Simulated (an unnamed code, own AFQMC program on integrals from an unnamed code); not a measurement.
# WF (quartet): AFQMC on the coupled-cluster ladder at distance W1–F2 = 1.459 Å, def2-SVP, part 2 of 2

unnamed code, Gaussian basis, and an in-house AFQMC program on its integrals; all values are calculated; def2-SVP, frozen cores. The steps go on from the part before.

**8. CCSD(T) on UHF**

in.yaml reads:

```yaml
crystal:
  periodic: [false, false, false]
  atoms:
    - {symbol: W, position_ang: [0.000000, 0.000000, 0.000000]}
    - {symbol: F, position_ang: [0.000000, 0.000000, 1.459000]}
basis:
  gaussian: {orbitals: def2-SVP}
magnetization: {spin_polarized: true, initial_magnetization: 3}
correlation: {method: ccsd_t, electrons: outside_noble_gas, hamiltonian_folder: ham}
```

On the command line:

```sh
> dft run in.yaml --threads 1 --pin off --events-out ev --progress --plain --max-ram 1382MiB
```

Log:

```text
Functional definition: HF
  name "HF"
  cite "Fock, Z. Phys. 61, 126 (1930) doi:10.1007/BF01340294"
  parent pbe
  exchange = exact_x
  correlation = 0
443 factors; integrals over basis functions are off by at most 9.4e-4 eV
mean field evaluation 1: about -4502.2257 eV, gradient 1.3e1 eV
mean field evaluation 2: about -4502.3499 eV, gradient 1.3e1 eV
mean field evaluation 4: about -4503.4882 eV, gradient 3.2e0 eV
mean field evaluation 8: about -4503.6352 eV, gradient 2.0e-1 eV
mean field evaluation 16: about -4491.0667 eV, gradient 3.5e1 eV
mean field evaluation 32: about -4501.3103 eV, gradient 9.9e0 eV
mean field evaluation 64: about -4503.6356 eV, gradient 1.3e-1 eV
mean field evaluation 96: about -4498.7476 eV, gradient 1.3e1 eV
mean field evaluation 128: about -4503.6383 eV, gradient 2.0e-3 eV
mean field evaluation 160: about -4501.9781 eV, gradient 2.0e0 eV
mean field evaluation 192: about -4501.8332 eV, gradient 1.8e0 eV
mean field evaluation 224: about -4501.6833 eV, gradient 2.9e0 eV
mean field evaluation 256: about -4502.0394 eV, gradient 1.1e-1 eV
mean field evaluation 288: about -4501.6155 eV, gradient 2.7e-4 eV
mean field evaluation 320: about -4501.1267 eV, gradient 1.1e-1 eV
mean field evaluation 352: about -4501.3549 eV, gradient 9.7e-1 eV
mean field evaluation 384: about -4502.0723 eV, gradient 5.6e-1 eV
mean field evaluation 416: about -4500.2406 eV, gradient 1.3e-3 eV
mean field evaluation 448: about -4501.8391 eV, gradient 6.0e-1 eV
mean field -4503.63834484 eV, -165.5056564971 hartree, gradient 9.5e-6 eV, S^2 3.838551; 14 other end points of the search recorded, 0 dependent functions left out
determinant -4503.63834484 eV, -165.5056564971 hartree, with singles and doubles -4511.65243318 eV, -165.8001688113 hartree
determinant -4502.09998449 eV, -165.4491227969 hartree, with singles and doubles -4510.10584030 eV, -165.7433325714 hartree
determinant -4502.04635108 eV, -165.4471518057 hartree, with singles and doubles -4510.01205609 eV, -165.7398860653 hartree
determinant -4502.04068123 eV, -165.4469434424 hartree, with singles and doubles -4509.93476949 eV, -165.7370458352 hartree
determinant -4501.70274762 eV, -165.4345246112 hartree, with singles and doubles -4509.73069840 eV, -165.7295463610 hartree
determinant -4501.61551707 eV, -165.4313189477 hartree, with singles and doubles -4509.61053559 eV, -165.7251304592 hartree
determinant -4501.60313021 eV, -165.4308637391 hartree, with singles and doubles -4509.55890932 eV, -165.7232332289 hartree
determinant -4501.12688055 eV, -165.4133618867 hartree, with singles and doubles -4508.87599854 eV, -165.6981367206 hartree
5 core orbitals not correlated: weight in the atoms' cores, before any rotation towards them, 0.775 or more for the frozen orbitals, at most 0.198 for the correlated occupied ones
reference -4503.63834484 eV, -165.5056564971 hartree; 8, 5 occupied and 33, 36 virtual orbitals, 443 factors
second order -7.81005693 eV of doubles, -0.00000000 eV of singles
cycle   1  -8.01666646 eV  change   -2.6e-3 eV  update   3.2e-3
cycle   2  -8.01743983 eV  change   -7.7e-4 eV  update   2.5e-3
cycle   3  -8.01846876 eV  change   -1.0e-3 eV  update   1.7e-3
cycle   4  -8.01891798 eV  change   -4.5e-4 eV  update   6.9e-4
cycle   5  -8.01996960 eV  change   -1.1e-3 eV  update   2.6e-4
cycle   6  -8.02009987 eV  change   -1.3e-4 eV  update   1.4e-4
cycle   7  -8.02013643 eV  change   -3.7e-5 eV  update   8.2e-5
cycle   8  -8.02005312 eV  change    8.3e-5 eV  update   4.6e-5
cycle   9  -8.02003153 eV  change    2.2e-5 eV  update   2.9e-5
cycle  10  -8.02004788 eV  change   -1.6e-5 eV  update   1.4e-5
cycle  11  -8.02004658 eV  change    1.3e-6 eV  update   6.5e-6
perturbative correction -0.22863701 eV, -0.0084022551 hartree
Total energy: -4511.88702842 eV, -165.8087900277 hartree
```

Run time: 4.2 s. Hardware: 1 thread of Intel Xeon 6975P-C (Granite Rapids), shared host.

From the report: ⟨S²⟩ of the determinant 3.839 (pure quartet: 3.75); correlation -8.2487 eV; T1 0.030; largest double amplitude 0.09.

This run also writes the integrals to the folder ham.

**9. Phaseless AFQMC, CISD trial on UHF**

It reads the integrals that the CCSD(T) run on this determinant wrote.

On the command line:

```sh
> afqmc ham --method phaseless --trial cisd --walkers 60 --populations 1 --least-time 40 --time-step 0.005 --steps-per-block 50 --equilibration-blocks 40 --max-blocks 300 --target-error 0.00043 --factor-cut 1e-05 --start spin_pure --seed 5909 --release-times 0.24,0.6,1.2,1.8,2.6 --release-step 0.04 --release-every 4 --taylor-order 6
```

Log:

```text
orbitals 41  electrons 8 5  factors 335 of 443
reference energy -165.50565650 Eh
CCSD correlation -0.29473125 Eh in 17 cycles, weight of the determinant in the CISD state 0.8738
energy of the start -165.795072 Eh
 block  time / (1/Eh)  mean weight  energy / Eh
     1     0.250  0.9990  -165.797990
     2     0.500  0.9972  -165.803185
     3     0.750  0.9984  -165.808343
     4     1.000  1.0002  -165.812846
     5     1.250  0.9999  -165.802177
     6     1.500  0.9985  -165.802580
     7     1.750  0.9996  -165.802034
     8     2.000  1.0034  -165.803032
     9     2.250  0.9984  -165.809166
    10     2.500  0.9991  -165.811672
    17     4.250  1.0037  -165.810695
    25     6.250  1.0007  -165.810730
    33     8.250  1.0002  -165.818223
    41    10.250  1.0006  -165.809963
    49    12.250  1.0003  -165.805549
    57    14.250  0.9965  -165.801080
    65    16.250  0.9997  -165.803324
    73    18.250  1.0021  -165.798840
    81    20.250  1.0003  -165.800854
    89    22.250  0.9997  -165.801855
    97    24.250  1.0013  -165.804101
   105    26.250  1.0009  -165.812805
   113    28.250  0.9980  -165.816999
   121    30.250  0.9979  -165.809249
   129    32.250  1.0009  -165.809478
   137    34.250  1.0008  -165.803833
   145    36.250  0.9987  -165.806494
   153    38.250  0.9999  -165.817139
   161    40.250  1.0003  -165.807483
   169    42.250  1.0008  -165.798771
   177    44.250  0.9984  -165.809644
   185    46.250  1.0001  -165.805365
   193    48.250  1.0014  -165.813903
   201    50.250  1.0010  -165.807353
   209    52.250  1.0011  -165.809575
   217    54.250  0.9998  -165.801245
   225    56.250  0.9999  -165.805454
   233    58.250  1.0003  -165.810099
   241    60.250  0.9996  -165.806752
   249    62.250  1.0003  -165.799501
   257    64.250  0.9992  -165.811244
   265    66.250  0.9988  -165.809162
   273    68.250  0.9977  -165.802738
   281    70.250  1.0003  -165.819779
   289    72.250  0.9996  -165.815315
   297    74.250  0.9994  -165.798520
   305    76.250  1.0013  -165.825132
   313    78.250  1.0030  -165.807533
   321    80.250  1.0024  -165.816566
   329    82.250  0.9959  -165.801583
   337    84.250  0.9970  -165.814482
blocks merged  error / Eh  count
     1  0.000394  300
     2  0.000476  150
     4  0.000523  75
     8  0.000510  37
    16  0.000557  18
    32  0.000602  9
released: time / (1/Eh)  energy / Eh  error  mean overlap
  0.24  -165.809647  0.000568  0.9928
  0.60  -165.808244  0.000548  1.0070
  1.20  -165.809791  0.000713  0.9991
  1.80  -165.809508  0.000842  1.0255
  2.60  -165.808973  0.001069  1.0432
energy -165.808892 +/- 0.000557 Eh
```

Energy -4511.8898 ± 0.0151 eV. Caveats: constraint bias not in the error.

**10. Phaseless AFQMC, single-determinant trial on UHF**

It reads the integrals that the CCSD(T) run on this determinant wrote.

On the command line:

```sh
> afqmc ham --method phaseless --trial hf --walkers 120 --populations 1 --least-time 40 --time-step 0.005 --steps-per-block 20 --equilibration-blocks 160 --max-blocks 600 --target-error 0.00129 --factor-cut 1e-05 --start spin_pure --seed 353 --taylor-order 6
```

Log:

```text
orbitals 41  electrons 8 5  factors 335 of 443
reference energy -165.50565650 Eh
CCSD correlation -0.29473125 Eh in 17 cycles, weight of the determinant in the CISD state 0.8738
energy of the start -165.506471 Eh
 block  time / (1/Eh)  mean weight  energy / Eh
     1     0.100  1.0024  -165.614965
     2     0.200  1.0013  -165.663908
     3     0.300  1.0048  -165.690753
     4     0.400  1.0012  -165.716492
     5     0.500  1.0019  -165.752514
     6     0.600  1.0032  -165.755832
     7     0.700  1.0018  -165.797465
     8     0.800  1.0023  -165.827740
     9     0.900  1.0009  -165.832842
    10     1.000  1.0041  -165.842676
    20     2.000  0.9993  -165.777613
    39     3.900  0.9993  -165.804230
    58     5.800  1.0007  -165.805329
    77     7.700  0.9987  -165.796846
    96     9.600  1.0013  -165.788039
   115    11.500  0.9993  -165.786294
   134    13.400  1.0006  -165.827376
   153    15.300  1.0032  -165.835355
   172    17.200  1.0015  -165.805361
   191    19.100  1.0032  -165.838986
   210    21.000  1.0005  -165.811610
   229    22.900  1.0003  -165.779959
   248    24.800  0.9994  -165.786443
   267    26.700  1.0014  -165.799604
   286    28.600  0.9988  -165.775511
   305    30.500  1.0007  -165.789642
   324    32.400  0.9995  -165.815341
   343    34.300  1.0009  -165.803381
   362    36.200  0.9990  -165.767227
   381    38.100  0.9957  -165.827579
   400    40.000  0.9999  -165.801335
   419    41.900  0.9998  -165.773725
   438    43.800  0.9957  -165.817159
   457    45.700  0.9987  -165.835163
   476    47.600  0.9983  -165.807896
   495    49.500  0.9983  -165.854512
   514    51.400  1.0003  -165.814266
   533    53.300  1.0005  -165.822667
   552    55.200  0.9999  -165.802782
   571    57.100  1.0029  -165.791456
   590    59.000  0.9996  -165.820429
   609    60.900  0.9970  -165.766508
   628    62.800  0.9989  -165.840451
   647    64.700  0.9981  -165.800958
   666    66.600  1.0009  -165.816634
   685    68.500  0.9989  -165.784417
   704    70.400  0.9998  -165.827333
   723    72.300  0.9970  -165.794169
   742    74.200  1.0016  -165.807543
blocks merged  error / Eh  count
     1  0.001037  600
     2  0.001346  300
     4  0.001696  150
     8  0.001834  75
    16  0.001511  37
    32  0.001430  18
    64  0.001593  9
energy -165.810215 +/- 0.001511 Eh
```

Energy -4511.9258 ± 0.0411 eV. Caveats: constraint bias not in the error.

**11. Free-projection AFQMC, CISD trial on UHF**

It reads the integrals that the CCSD(T) run on this determinant wrote.

On the command line:

```sh
> afqmc ham --method free --trial cisd --walkers 60 --time-step 0.03 --max-blocks 80 --target-error 0.00043 --factor-cut 1e-05 --seed 933 --times 0,0.21,0.42,0.81,1.2,1.8,2.4,3 --taylor-order 8
```

Log:

```text
orbitals 41  electrons 8 5  factors 335 of 443
reference energy -165.50565650 Eh
CCSD correlation -0.29473125 Eh in 17 cycles, weight of the determinant in the CISD state 0.8738
repeat  energy at the last time / Eh  error
    10  -165.808048  0.002006
    20  -165.808965  0.001607
    30  -165.809661  0.001419
    40  -165.811010  0.001295
    50  -165.811261  0.001202
    60  -165.810264  0.001094
    70  -165.809867  0.001032
    80  -165.810033  0.000972
time / (1/Eh)  energy / Eh  error  mean overlap
  0.00  -165.800782  0.000341  1.1447
  0.21  -165.804866  0.000421  1.1518
  0.42  -165.806815  0.000425  1.1513
  0.81  -165.808543  0.000453  1.1512
  1.20  -165.808745  0.000472  1.1540
  1.80  -165.808659  0.000608  1.1709
  2.40  -165.809557  0.000818  1.1624
  3.00  -165.810033  0.000972  1.1642
energy -165.810033 +/- 0.000972 Eh
```

Energy -4511.9209 ± 0.0265 eV. Caveats: remainder of the start not in the error; error above the target.

**12. All levels side by side**

On the UHF determinant, counted from CCSD(T) (a yardstick, not exact):

```tsv
level	energy (eV)	from CCSD(T) (kJ/mol)	statistical error (kJ/mol)
HF	-4503.6383	+795.9	
MP2	-4511.4484	+42.3	
CCSD	-4511.6584	+22.1	
CCSD(T)	-4511.8870	0.0	
Phaseless AFQMC, CISD trial, step 0.005, 60 walkers	-4511.8898	-0.3	1.5
Phaseless AFQMC, single-determinant trial, step 0.005, 120 walkers	-4511.9258	-3.7	4.0
Free-projection AFQMC, CISD trial, step 0.03, 60 walkers	-4511.9209	-3.3	2.6
```

The functionals' totals stand on their own zeros and serve differences with other points: PBE -4531.092 eV; r2SCAN -4532.268 eV; PBE0 -4529.746 eV; B3LYP -4533.252 eV; wB97M-V -4529.491 eV; B2PLYP -4524.890 eV.

**13. What came out**

What follows sums up all 2 parts.

| quantity | value |
| --- | --- |
| Phaseless AFQMC, CISD trial on UHF from CCSD(T) | -0.3 ± 1.5 kJ/mol |
| Phaseless AFQMC, single-determinant trial on UHF from CCSD(T) | -3.7 ± 4.0 kJ/mol |
| Free-projection AFQMC, CISD trial on UHF from CCSD(T) | -3.3 ± 2.6 kJ/mol |

What this shows: On UHF the phaseless walk with the CISD trial lies -0.3 kJ/mol from CCSD(T), within three error bars. Free projection has no constraint; at the last time it gives -3.3 ± 2.6 kJ/mol, and from a start that isn't spin pure other spins can mix in. Error bars are statistical and leave out the constraint, the time step and what remains of the start. W carries a core potential, and spin-orbit coupling is left out.
